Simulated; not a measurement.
# Rh: a strain scan and further scans, part 2 of 2

Aim: for Rh, see how energy and stress answer to the strain pattern (0, 0, 0, 1, 0, 0) and strain the cell in the xy plane and along z independently.

DFT PBE, scalar-relativistic, plane waves, PAW. The steps go on from the part before.

**10. Point p = -0.030, q = 0.000**

Contents of input.yaml:

```yaml
crystal:
  lattice:
    - [0.0, 1.8445035, 1.90155]
    - [1.8445035, 0.0, 1.90155]
    - [1.8445035, 1.8445035, 0.0]
  atoms:
    - { symbol: Rh, position: [0.0, 0.0, 0.0] }
basis:
  ecutwfc: 420
kpoints:
  mp_grid: { grid: [22, 22, 22] }
hamiltonian:
  xc: pbe
scf:
  occupations: { method: gaussian, width: 0.15 }
output:
  forces: true
  stress: true
  eigenvalues: true
```

The log of the run, shortened:

```text
Warning: RAYON_NUM_THREADS=1 ignored (pool sized by the plan → 1); use --threads N
[...]
Pseudopotentials: kind: paw
Pseudopotential: Rh, paw, valence charge 17, recommended cutoff 420 eV (normal), Rh.paw
Functional definition: PBE
[...]
Crystal: 1 atoms, lattice volume = 12.939 Å³
Basis set: ecut = 420 eV, 267 PW (Γ), exchange–correlation on 36×36×36 points (8 copies of the dense FFT grid, shifted against one another)
Bands: 13, of which v1, the nominal top of the filled ones, is band 9 counted from 1 (8 counted from 0)
Symmetry: 16 space group operations
Space group: I4/mmm (ITA 139), of the structure as read, at distance tolerance 2.3e-5 Å
k-points: 834 of 10648
[...]
SCF iter   1: F=—  HF=-6402.805649 eV  |F-HF|=—  |Δ(HF+E_count)|=         —  Δρ=3.29e-3  dr2=4.53e-4  ethr=1.77e-3  ⟨swp⟩=4.9  Hψ=59284  notcnv=0
[...]
SCF iter   6: F=-6402.805989 eV  HF=-6402.805989 eV  |F-HF|=3.91e-11  |Δ(HF+E_count)|=  8.17e-10  Δρ=1.46e-6  dr2=9.27e-11  ethr=2.86e-11  ⟨swp⟩=1.6  Hψ=33919  notcnv=0
[...]
SCF converged after 6 iterations
Free energy (F): -6402.805989 eV
[...]
E sigma→0 (E₀):  -6402.799179 eV
Entropy (-TS):   -0.013619 eV (-13.619 meV/atom)
Fermi energy:    24.189896 eV
[...]
--- Forces (eV/Å), atoms counted from 1 ---
  atom   1  Rh    -0.00000000     0.00000000    -0.00000000
[...]
--- Stress (GPa, compression-positive) ---
       29.363961       0.000000      -0.000000
        0.000000      29.363961      -0.000000
       -0.000000      -0.000000      20.242178
  P = ⅓ Tr σ = 26.3234 GPa (263.234 kbar)
--- Band table (eV; the first three rows and the last of 834) ---
  k-point 0: bands = ["-54.8803", "-22.2744", "-22.2553", "-22.2553", "15.7789", "20.5716", "20.9354", "20.9354", "22.8762", "23.3218", "39.9289", "44.9195", "45.9086"]
[...]
```

Run time: 12 s. Hardware: 1 thread of an x86-64 CPU, shared host; peak memory 0.47 GiB.

**11. p = -0.030, q = 0.030**

input.yaml, as its differences from that of step 10:

```diff
@@ -2,4 +2,4 @@
   lattice:
-    - [0.0, 1.8445035, 1.90155]
-    - [1.8445035, 0.0, 1.90155]
+    - [0.0, 1.8445035, 1.9585965]
+    - [1.8445035, 0.0, 1.9585965]
     - [1.8445035, 1.8445035, 0.0]
```

The log of the run, shortened:

```text
[...]
SCF converged after 6 iterations
Free energy (F): -6402.835943 eV
[...]
E sigma→0 (E₀):  -6402.828856 eV
Entropy (-TS):   -0.014174 eV (-14.174 meV/atom)
Fermi energy:    23.296469 eV
[...]
--- Forces (eV/Å), atoms counted from 1 ---
  atom   1  Rh     0.00000000     0.00000000     0.00000000
[...]
--- Stress (GPa, compression-positive) ---
       21.778989       0.000000       0.000000
        0.000000      21.778989      -0.000000
        0.000000       0.000000       4.984493
  P = ⅓ Tr σ = 16.1808 GPa (161.808 kbar)
--- Band table (eV; the first three rows and the last of 834) ---
  k-point 0: bands = ["-55.6690", "-23.1177", "-23.0815", "-23.0815", "15.1106", "19.6218", "20.3260", "20.3260", "21.8155", "22.6684", "39.1303", "43.3754", "45.2054"]
[...]
```

Wall time 13 s (1 thread of an x86-64 CPU, shared host); peak memory 0.47 GiB.

**12. p = 0.000, q = -0.030**

input.yaml, as its differences from that of step 11:

```diff
@@ -2,5 +2,5 @@
   lattice:
-    - [0.0, 1.8445035, 1.9585965]
-    - [1.8445035, 0.0, 1.9585965]
-    - [1.8445035, 1.8445035, 0.0]
+    - [0.0, 1.90155, 1.8445035]
+    - [1.90155, 0.0, 1.8445035]
+    - [1.90155, 1.90155, 0.0]
   atoms:
```

The log of the run, shortened:

```text
[...]
SCF converged after 6 iterations
Free energy (F): -6402.857963 eV
[...]
E sigma→0 (E₀):  -6402.850803 eV
Entropy (-TS):   -0.014319 eV (-14.319 meV/atom)
Fermi energy:    23.271654 eV
[...]
--- Forces (eV/Å), atoms counted from 1 ---
  atom   1  Rh     0.00000000     0.00000000     0.00000000
[...]
--- Stress (GPa, compression-positive) ---
       12.759155       0.000000       0.000000
        0.000000      12.759155       0.000000
        0.000000       0.000000      20.658247
  P = ⅓ Tr σ = 15.3922 GPa (153.922 kbar)
--- Band table (eV; the first three rows and the last of 834) ---
  k-point 0: bands = ["-55.6970", "-23.1300", "-23.1300", "-23.1121", "15.0891", "19.9423", "19.9423", "20.2747", "22.0269", "22.4333", "39.0586", "44.2149", "44.2149"]
[...]
```

Wall time 11 s (1 thread of an x86-64 CPU, shared host); peak memory 0.47 GiB.

**13. Point p = 0.000, q = 0.030**

input.yaml, as its differences from that of step 12:

```diff
@@ -2,4 +2,4 @@
   lattice:
-    - [0.0, 1.90155, 1.8445035]
-    - [1.90155, 0.0, 1.8445035]
+    - [0.0, 1.90155, 1.9585965]
+    - [1.90155, 0.0, 1.9585965]
     - [1.90155, 1.90155, 0.0]
```

The log of the run, shortened:

```text
Warning: RAYON_NUM_THREADS=1 ignored (pool sized by the plan → 1); use --threads N
[...]
[... 3 set-up lines as earlier in the session ...]
[...]
Crystal: 1 atoms, lattice volume = 14.164 Å³
Basis set: ecut = 420 eV, 283 PW (Γ), exchange–correlation on 40×40×36 points (8 copies of the dense FFT grid, shifted against one another)
Bands: 13, of which v1, the nominal top of the filled ones, is band 9 counted from 1 (8 counted from 0)
[... 1 set-up line as earlier in the session ...]
Space group: I4/mmm (ITA 139), of the structure as read, at distance tolerance 2.4e-5 Å
k-points: 834 of 10648
[...]
SCF iter   1: F=—  HF=-6402.890033 eV  |F-HF|=—  |Δ(HF+E_count)|=         —  Δρ=2.83e-3  dr2=2.61e-4  ethr=1.77e-3  ⟨swp⟩=4.8  Hψ=59095  notcnv=0
[...]
SCF iter   6: F=-6402.890166 eV  HF=-6402.890166 eV  |F-HF|=3.08e-10  |Δ(HF+E_count)|=  9.15e-10  Δρ=2.53e-6  dr2=5.38e-10  ethr=2.11e-11  ⟨swp⟩=1.6  Hψ=33420  notcnv=0
[...]
SCF converged after 6 iterations
Free energy (F): -6402.890166 eV
[...]
E sigma→0 (E₀):  -6402.882258 eV
Entropy (-TS):   -0.015815 eV (-15.815 meV/atom)
Fermi energy:    21.544595 eV
[...]
--- Forces (eV/Å), atoms counted from 1 ---
  atom   1  Rh    -0.00000000     0.00000000    -0.00000000
[...]
--- Stress (GPa, compression-positive) ---
        0.360293       0.000000       0.000000
        0.000000       0.360293       0.000000
        0.000000       0.000000      -6.432283
  P = ⅓ Tr σ = -1.9039 GPa (-19.039 kbar)
--- Band table (eV; the first three rows and the last of 834) ---
  k-point 0: bands = ["-57.2399", "-24.7549", "-24.7393", "-24.7393", "13.8040", "18.4047", "18.7175", "18.7175", "20.4061", "20.7815", "37.3923", "42.0006", "42.8419"]
[...]
```

Wall time 12 s (1 thread of an x86-64 CPU, shared host); peak memory 0.48 GiB.

**14. Point p = 0.030, q = -0.030**

input.yaml, as its differences from that of step 13:

```diff
@@ -2,5 +2,5 @@
   lattice:
-    - [0.0, 1.90155, 1.9585965]
-    - [1.90155, 0.0, 1.9585965]
-    - [1.90155, 1.90155, 0.0]
+    - [0.0, 1.9585965, 1.8445035]
+    - [1.9585965, 0.0, 1.8445035]
+    - [1.9585965, 1.9585965, 0.0]
   atoms:
```

The log of the run, shortened:

```text
Warning: RAYON_NUM_THREADS=1 ignored (pool sized by the plan → 1); use --threads N
[...]
[... 3 set-up lines as earlier in the session ...]
[...]
Crystal: 1 atoms, lattice volume = 14.151 Å³
Basis set: ecut = 420 eV, 275 PW (Γ), exchange–correlation on 36×36×40 points (8 copies of the dense FFT grid, shifted against one another)
Bands: 13, of which v1, the nominal top of the filled ones, is band 9 counted from 1 (8 counted from 0)
[... 2 set-up lines as earlier in the session ...]
k-points: 834 of 10648
[...]
SCF iter   1: F=—  HF=-6402.873113 eV  |F-HF|=—  |Δ(HF+E_count)|=         —  Δρ=3.53e-3  dr2=3.18e-4  ethr=1.77e-3  ⟨swp⟩=4.8  Hψ=59082  notcnv=0
[...]
SCF iter   6: F=-6402.873263 eV  HF=-6402.873263 eV  |F-HF|=2.09e-11  |Δ(HF+E_count)|=   9.56e-9  Δρ=1.42e-6  dr2=6.13e-11  ethr=9.40e-11  ⟨swp⟩=2.0  Hψ=33688  notcnv=0
[...]
SCF converged after 6 iterations
Free energy (F): -6402.873263 eV
[...]
E sigma→0 (E₀):  -6402.865311 eV
Entropy (-TS):   -0.015905 eV (-15.905 meV/atom)
Fermi energy:    21.564633 eV
[...]
--- Forces (eV/Å), atoms counted from 1 ---
  atom   1  Rh     0.00000000     0.00000000    -0.00000000
[...]
--- Stress (GPa, compression-positive) ---
       -5.532574       0.000000       0.000000
        0.000000      -5.532574       0.000000
        0.000000       0.000000       7.101304
  P = ⅓ Tr σ = -1.3213 GPa (-13.213 kbar)
--- Band table (eV; the first three rows and the last of 834) ---
  k-point 0: bands = ["-57.2122", "-24.7262", "-24.7262", "-24.6938", "13.8234", "18.4549", "18.4549", "19.0434", "20.2459", "20.9578", "37.4644", "42.0073", "42.0073"]
[...]
```

Wall time 13 s (1 thread of an x86-64 CPU, shared host); peak memory 0.48 GiB.

**15. Point p = 0.030, q = 0.000**

input.yaml, as its differences from that of step 14:

```diff
@@ -2,4 +2,4 @@
   lattice:
-    - [0.0, 1.9585965, 1.8445035]
-    - [1.9585965, 0.0, 1.8445035]
+    - [0.0, 1.9585965, 1.90155]
+    - [1.9585965, 0.0, 1.90155]
     - [1.9585965, 1.9585965, 0.0]
```

The log of the run, shortened:

```text
[...]
SCF converged after 6 iterations
Free energy (F): -6402.876072 eV
[...]
E sigma→0 (E₀):  -6402.867742 eV
Entropy (-TS):   -0.016661 eV (-16.661 meV/atom)
Fermi energy:    20.731340 eV
[...]
--- Forces (eV/Å), atoms counted from 1 ---
  atom   1  Rh     0.00000000     0.00000000    -0.00000000
[...]
--- Stress (GPa, compression-positive) ---
      -10.621889       0.000000       0.000000
        0.000000     -10.621889       0.000000
        0.000000       0.000000      -4.695907
  P = ⅓ Tr σ = -8.6466 GPa (-86.466 kbar)
--- Band table (eV; the first three rows and the last of 834) ---
  k-point 0: bands = ["-57.9676", "-25.5102", "-25.5102", "-25.4952", "13.2051", "17.8380", "17.8380", "18.1241", "19.6505", "19.9941", "36.5964", "41.3338", "41.3338"]
[...]
```

Wall time 13 s (1 thread of an x86-64 CPU, shared host); peak memory 0.48 GiB.

**16. Results of the scan**

Energy above the undisturbed cell in meV/atom; points alike by symmetry are filled in, and a dash was not computed:

```
 p \ q  -0.030  -0.015  0.000  0.015  0.030
-0.030   156.2       –   85.5      –   55.5
-0.015       –       –      –      –      –
 0.000    33.5       –    0.0      –    1.3
 0.015       –       –      –      –      –
 0.030    18.2       –   15.4      –      –
```

Pressure in GPa:

```csv
p \ q,-0.030,-0.015,0.000,0.015,0.030
-0.030,38.7,–,26.3,–,16.2
-0.015,–,–,–,–,–
0.000,15.4,–,5.8,–,-1.9
0.015,–,–,–,–,–
0.030,-1.3,–,-8.6,–,–
```

**17. Summary of results**

What follows sums up all 2 parts.

| quantity | value |
| --- | --- |
| slope of the stress at ε = 0, from the points at -0.0100, 0 and 0.0150 (strain scan) | 204 GPa |
| highest point (biaxial against axial strain) | 156.2 meV/atom at (p, q) = (-0.030, -0.030) |
| lowest point away from the origin (biaxial against axial strain) | 1.3 meV/atom at (0.000, 0.030) |

**Reading.** Strain scan: from the stress slope, C44 is about 204 GPa with the ions clamped. The reference stands under 5.8 GPa, so this is no zero-stress constant. The undisturbed cell stays the lowest of the sampled points. Biaxial against axial strain: the undisturbed cell is the lowest computed point.
